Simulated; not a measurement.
# ZrCu: trial inputs, part 2 of 2

Aim: change settings of a sound input for ZrCu at random, sound and unsound, see how each run ends, and step back from each failure until it runs.

DFT PBE, scalar-relativistic, plane waves, PAW for the reference; the trials change it, as their inputs show. The steps go on from the part before.

These settings were drawn at random to show what each does; none of the numbers is a converged property of the crystal.

The input of step 3, to which the differences refer:

```yaml
crystal:
  lattice:
    - [3.25266425, 0.0, 0.0]
    - [0.0, 3.25266425, 0.0]
    - [0.0, 0.0, 3.25266425]
  atoms:
    - { symbol: Zr, position: [0.5, 0.5, 0.5] }
    - { symbol: Cu, position: [0.0, 0.0, 0.0] }
basis:
  ecutwfc: 420
kpoints:
  mp_grid: { grid: [8, 8, 8] }
hamiltonian:
  xc: pbe
scf:
  occupations: { method: gaussian, width: 0.1 }
output:
  forces: true
  stress: true
  eigenvalues: true
```

### Step 10. Trial 6, with the wavefunction cutoff set back

File input.yaml:

```yaml
crystal:
  lattice:
    - [3.25266425, 0.0, 0.0]
    - [0.0, 3.25266425, 0.0]
    - [0.0, 0.0, 3.25266425]
  atoms:
    - { symbol: Zr, position: [0.5, 0.5, 0.5] }
    - { symbol: Cu, position: [0.0, 0.0, 0.0] }
basis:
  ecutwfc: 420
kpoints:
  mp_grid: { grid: [6, 5, 9] }
hamiltonian:
  xc: pbe
scf:
  occupations: { method: gaussian, width: 0.1 }
  max_iter: 61
output:
  forces: true
  stress: true
  eigenvalues: true
```

Started as:

```sh
$ dft run input.yaml --threads 1 --pin off --max-ram 1331MiB --backend cpu --events-out ev --progress --plain --runs-dir out
```

Standard output (excerpt; [...] marks lines left out):

```text
Warning: crystal.symmetry: narrowed to the stabiliser of the k-point mesh — unitary ops 48 → 8; excluded 40 operations that carry a point of the 6×5×9 mesh (shift [0, 0, 0]) off the mesh (the run samples exactly the mesh kpoints.mp_grid names, as under crystal.symmetry.detect: false, and [...]
Warning: RAYON_NUM_THREADS=1 ignored (pool sized by the plan → 1); use --threads N
[...]
Pseudopotentials: kind: paw
Pseudopotential: Zr, paw, valence charge 12, recommended cutoff 420 eV (normal), Zr.paw
Pseudopotential: Cu, paw, valence charge 19, recommended cutoff 420 eV (normal), Cu.paw
Functional definition: PBE
[...]
Crystal: 2 atoms, lattice volume = 34.413 Å³
Basis set: ecut = 420 eV, 691 PW (Γ), exchange–correlation on 48×48×48 points (8 copies of the dense FFT grid, shifted against one another)
Bands: 20, of which v1, the nominal top of the filled ones, is band 16 counted from 1 (15 counted from 0)
Symmetry: 8 space group operations
k-points: 60 of 270
[...]
SCF iter   1: F=—  HF=-10809.252211 eV  |F-HF|=—  |Δ(HF+E_count)|=         —  Δρ=3.28e-3  dr2=2.45e-3  ethr=1.77e-3  ⟨swp⟩=4.2  Hψ=4582  notcnv=0
[...]
SCF iter   6: F=-10809.252052 eV  HF=-10809.252052 eV  |F-HF|=1.52e-9  |Δ(HF+E_count)|=   5.51e-8  Δρ=7.45e-6  dr2=1.14e-8  ethr=3.23e-10  ⟨swp⟩=4.3  Hψ=4132  notcnv=0
[...]
SCF converged after 6 iterations
Free energy (F): -10809.252052 eV
[...]
E sigma→0 (E₀):  -10809.242545 eV
Entropy (-TS):   -0.019014 eV (-9.507 meV/atom)
Fermi energy:    15.318022 eV
[...]
--- Forces (eV/Å), atoms counted from 1 ---
  atom   1  Zr     0.00000000     0.00000000     0.00000000
  atom   2  Cu    -0.00000000     0.00000000     0.00000000
[...]
--- Stress (GPa, compression-positive) ---
        2.242876       0.000000       0.000000
        0.000000       1.723129       0.000000
        0.000000       0.000000       2.603177
  P = ⅓ Tr σ = 2.1897 GPa (21.897 kbar)
--- Band table (eV; the first three rows and the last of 60) ---
  k-point 0: bands = ["-97.6453", "-55.0130", "-55.0038", "-54.9879", "-33.5344", "-11.3643", "-11.3524", "-11.3451", "8.0624", "11.1616", "11.1793", "12.2767", "12.2861", "12.2908", "15.1953", "15.2101", "19.2635", "19.2689", "19.2755", "22.1888"]
[...]
```

It took 4.1 s on 1 thread of an x86-64 CPU, shared host; peak memory 0.36 GiB.

The run converges in 6 SCF iterations on 60 irreducible k-points: energy 2.59 meV per atom below the reference, pressure 2.19 GPa, no gap on the mesh. It warns that the mesh lowers the symmetry.

### Step 11. Trial 7

input.yaml, as its differences from that of step 3:

```diff
@@ -11,3 +11,3 @@
 kpoints:
-  mp_grid: { grid: [8, 8, 8] }
+  mp_grid: { grid: [2, 2, 2] }
 hamiltonian:
@@ -20 +20,3 @@
   eigenvalues: true
+  optics: { e_range: [0, 10], sigma: 0.2 }
+  polarization: {}
```

Started as:

```sh
$ dft run input.yaml --threads 1 --pin off --max-ram 1331MiB --backend cpu --events-out ev --progress --plain --runs-dir out
```

Standard output:

```text
Error: output.polarization with scf.occupations: <smearing|tetrahedron|explicit> — the Berry phase is that of a manifold of filled bands, the same in number at every k-point — a smearing, tetrahedron or explicit fill defines no such manifold; use scf.occupations.method: fixed on an insulating deck
```

Wall time 0.04 s (1 thread, shared host); peak memory 0.05 GiB.

The program refuses the input.

### Step 12. Trial 7, with the k-points set back

input.yaml, as its differences from that of step 11:

```diff
@@ -11,3 +11,3 @@
 kpoints:
-  mp_grid: { grid: [2, 2, 2] }
+  mp_grid: { grid: [8, 8, 8] }
 hamiltonian:
```

Started as:

```sh
$ dft run input.yaml --threads 1 --pin off --max-ram 1331MiB --backend cpu --events-out ev --progress --plain --runs-dir out
```

Standard output:

```text
Error: output.polarization with scf.occupations: <smearing|tetrahedron|explicit> — the Berry phase is that of a manifold of filled bands, the same in number at every k-point — a smearing, tetrahedron or explicit fill defines no such manifold; use scf.occupations.method: fixed on an insulating deck
```

It took 0.03 s on 1 thread, shared host; peak memory 0.05 GiB.

The program refuses the input.

### Step 13. Trial 7, with the outputs asked set back

input.yaml, as its differences from that of step 12:

```diff
@@ -21,2 +21 @@
   optics: { e_range: [0, 10], sigma: 0.2 }
-  polarization: {}
```

Started as:

```sh
$ dft run input.yaml --threads 1 --pin off --max-ram 1331MiB --backend cpu --events-out ev --progress --plain --runs-dir out
```

Standard output:

```text
Warning: RAYON_NUM_THREADS=1 ignored (pool sized by the plan → 1); use --threads N
Engine: dft, x86_64-unknown-linux-gnu
Pseudopotentials: kind: paw
Pseudopotential: Zr, paw, valence charge 12, recommended cutoff 420 eV (normal), Zr.paw
Pseudopotential: Cu, paw, valence charge 19, recommended cutoff 420 eV (normal), Cu.paw
Functional definition: PBE
  parameter kappa = 0.804
  parameter beta = 0.06672455060314922
  exchange = pbe_x(kappa = kappa, mu = beta*pi^2/3)
  correlation = pbe_c(beta = beta)
Crystal: 2 atoms, lattice volume = 34.413 Å³
Basis set: ecut = 420 eV, 691 PW (Γ), exchange–correlation on 48×48×48 points (8 copies of the dense FFT grid, shifted against one another)
Bands: 20, of which v1, the nominal top of the filled ones, is band 16 counted from 1 (15 counted from 0)
Symmetry: 48 space group operations
Space group: Pm-3m (ITA 221), of the structure as read, at distance tolerance 3.3e-5 Å
k-points: 35 of 512
Non-local potential: Zr, projectors of the file, l = 0: 3, l = 1: 2, l = 2: 2, l = 3: 2
Non-local potential: Cu, projectors of the file, l = 0: 3, l = 1: 2, l = 2: 3, l = 3: 1
PAW form: soft (Blöchl's): semilocal exchange-correlation on the pseudo side does not see the compensation charge
PAW one-centre angular grid: Zr, 590 points (default); XC on 64 Gauss nodes
PAW one-centre angular grid: Cu, 590 points (default); XC on 64 Gauss nodes
Initial density: superposition of atomic densities (neutral atoms: chi_scale 0, normalization atom), corrected by the library's trained network
Initial wavefunctions: pseudopotential atomic-orbital guess
Functional: x = pbe(κ = 0.804, μ = 0.2195149727645171), c = pbe(β = 0.06672455060314922)
SCF iter   1: F=—  HF=-10809.246922 eV  |F-HF|=—  |Δ(HF+E_count)|=         —  Δρ=3.92e-3  dr2=3.29e-3  ethr=1.77e-3  ⟨swp⟩=4.1  Hψ=2674  notcnv=0
preconditioner: auto → none  [metal: Δε(μ)=0.013 eV  Ē_g=12.697 eV  σ=0.100 eV  W_gap=0.08  n_scr=6 (ndim 8)  ℏωp=29.0 eV  f_vac=0.000  D(μ)=3.66/eV (n_scr^D=56)  sad-step TF]
SCF iter   2: F=—  HF=-10809.246868 eV  |F-HF|=—  |Δ(HF+E_count)|=   5.40e-5  Δρ=1.60e-3  dr2=1.00e-3  ethr=1.06e-5  ⟨swp⟩=2.2  Hψ=1320  notcnv=0
SCF iter   3: F=—  HF=-10809.246712 eV  |F-HF|=—  |Δ(HF+E_count)|=   1.55e-4  Δρ=4.62e-4  dr2=4.90e-5  ethr=3.24e-6  ⟨swp⟩=2.1  Hψ=931  notcnv=0
SCF iter   4: F=—  HF=-10809.246733 eV  |F-HF|=—  |Δ(HF+E_count)|=   2.04e-5  Δρ=1.10e-4  dr2=2.32e-6  ethr=1.58e-7  ⟨swp⟩=2.1  Hψ=905  notcnv=0
SCF iter   5: F=—  HF=-10809.246735 eV  |F-HF|=—  |Δ(HF+E_count)|=   1.99e-6  Δρ=1.35e-5  dr2=2.61e-8  ethr=7.49e-9  ⟨swp⟩=2.0  Hψ=968  notcnv=0
SCF iter   6: F=—  HF=-10809.246735 eV  |F-HF|=—  |Δ(HF+E_count)|=   2.03e-8  Δρ=2.14e-6  dr2=6.54e-10  ethr=8.41e-11  ⟨swp⟩=2.0  Hψ=1092  notcnv=0
SCF iter   7: F=—  HF=-10809.246735 eV  |F-HF|=—  |Δ(HF+E_count)|=  1.86e-10  Δρ=3.21e-7  dr2=1.51e-11  ethr=2.11e-12  ⟨swp⟩=2.9  Hψ=1326  notcnv=0
SCF iter   8: F=-10809.246735 eV  HF=-10809.246735 eV  |F-HF|=0.00e0  |Δ(HF+E_count)|=  1.82e-12  Δρ=3.37e-8  dr2=2.49e-13  ethr=1.00e-12  ⟨swp⟩=5.2  Hψ=2695  notcnv=0
SCF 1 converged in 8 iterations: F = -10809.246735 eV  dr2 = 2.49e-13
Optics k sum: 0 of 35 k-points
[...]
```

Run time: 45 s. Hardware: 1 thread of an x86-64 CPU, shared host.

It was stopped at the time limit.

The trial was not followed further.

### Step 14. Results

This closing draws on all 2 parts.

| trial | keys drawn | first outcome | set back | last run, energy against the reference (per atom) | its CPU time |
| --- | --- | --- | --- | --- | --- |
| 1 | the wavefunction cutoff, the occupations | converged | none | -19.1 meV | 3.4 s |
| 2 | the search for lower states | converged | none | 0.00 meV | 2.6 s |
| 3 | the band count, the wavefunction cutoff, the occupations, the task, the functional | converged | none | n/a | 3.5 s |
| 4 | the band count, the SCF limits, the k-points, the search for lower states, the functional | converged | none | n/a | 2.2 s |
| 5 | the k-points | converged | none | -107 meV | 1.3 s |
| 6 | the wavefunction cutoff, the k-points | refused | the wavefunction cutoff | -2.59 meV | 4 s |
| 7 | the k-points, the outputs asked, the task | refused | the k-points, the outputs asked | n/a | 45 s |

Of the 7 drawn inputs in this table 5 converged at once. Energies (at zero smearing) are compared only where functional, U, dispersion, potentials, charge, fields and number of atoms are the reference's. The inputs are trials, many of them unsound on purpose. Their numbers show the effect of the settings and aren't properties of the material.
